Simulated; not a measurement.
This script for a test of the smearing width of Sn, space group I4/mmm with the program, Python API holds a mistake.

Input file `sn.extxyz`:
```text
1
Lattice="-1.59075 1.59075 2.91565 1.59075 -1.59075 2.91565 1.59075 1.59075 -2.91565" Properties=species:S:1:pos:R:3 pbc="T T T"
Sn    0.00000000    0.00000000    0.00000000
```

Script `smear_sn.py`:
```python
# -*- coding: utf-8 -*-
"""Smearing width test for Sn."""

import dft as az
from tabulate import tabulate


def main():
    crystal = az.Crystal.from_extxyz("sn.extxyz")

    base = (
        crystal.calculation()
        .functional("r2scan")
        .basis(20 * az.Ha)
        .kpoints(13)
        .forces()
        .stress()
    )

    rows = []
    for value in [0.5, 0.3, 0.2, 0.1]:
        report = base.occupations("fermi_dirac", width=value).run(outdir="tmp", threads=1).report
        rows.append((value, report["free_energy_ev"] / len(report["lattice"]["sites"]), report["n_iterations"], sum(report["stress_gpa"][i][i] for i in range(3)) / 3, max(abs(f) for row in report["forces_ev_ang"] for f in row), report["n_kpoints"]))

    print(tabulate(rows, headers=["width (eV)", "F/atom (eV)", "iterations", "P (GPa)", "max component (eV/A)", "k-points"], floatfmt=".4f", tablefmt="simple"))

    # the last row is the reference
    for row in rows[:-1]:
        shift = 1000 * (row[1] - rows[-1][1])
        print(f"{row[0]}: {shift:+.2f} meV/atom" + ("  (within 2 meV)" if abs(shift) < 2 else ""))


if __name__ == "__main__":
    main()
```

Output of `python smear_sn.py`:
```text
Traceback (most recent call last):
  File "smear_sn.py", line 34, in <module>
    main()
    ~~~~^^
  File "smear_sn.py", line 22, in main
    report = base.occupations("fermi_dirac", width=value).run(outdir="tmp", threads=1).report
             ~~~~~~~~~~~~~~~~~~~~~~~~~~~~~~~~~~~~~~~~~~~~~~~~^^^^^^^^^^^^^^^^^^^^^^^^^
TypeError: Calculation.run() got an unexpected keyword argument 'outdir'
```

Find the fault and give the corrected script.

The fault: run() has no such keyword. The correction:

```diff
--- before
+++ after
@@ -21,3 +21,3 @@
     for value in [0.5, 0.3, 0.2, 0.1]:
-        report = base.occupations("fermi_dirac", width=value).run(outdir="tmp", threads=1).report
+        report = base.occupations("fermi_dirac", width=value).run(threads=1).report
         rows.append((value, report["free_energy_ev"] / len(report["lattice"]["sites"]), report["n_iterations"], sum(report["stress_gpa"][i][i] for i in range(3)) / 3, max(abs(f) for row in report["forces_ev_ang"] for f in row), report["n_kpoints"]))
```

After the fix:

```console
$ python smear_sn.py
  width (eV)    F/atom (eV)    iterations    P (GPa)    max component (eV/A)    k-points
------------  -------------  ------------  ---------  ----------------------  ----------
      0.5000     -6038.5946             6    -1.7664                  0.0000         196
      0.3000     -6038.4456             6    -2.4175                  0.0000         196
      0.2000     -6038.3979             6    -2.6120                  0.0000         196
      0.1000     -6038.3672             6    -2.7604                  0.0000         196
0.5: -227.36 meV/atom
0.3: -78.44 meV/atom
0.2: -30.72 meV/atom
```

Notes:
- A Fermi-Dirac width this large means warm electrons, whose thermal share enters the free energy.
- Forces vanish by symmetry here and test nothing.
- Pressure is positive in compression.
- This isn't the structure that Sn takes at ambient conditions.
- Timing: 77 s on 1 thread of Arm Neoverse N1, with other jobs on the host, peak memory 0.55 GiB.
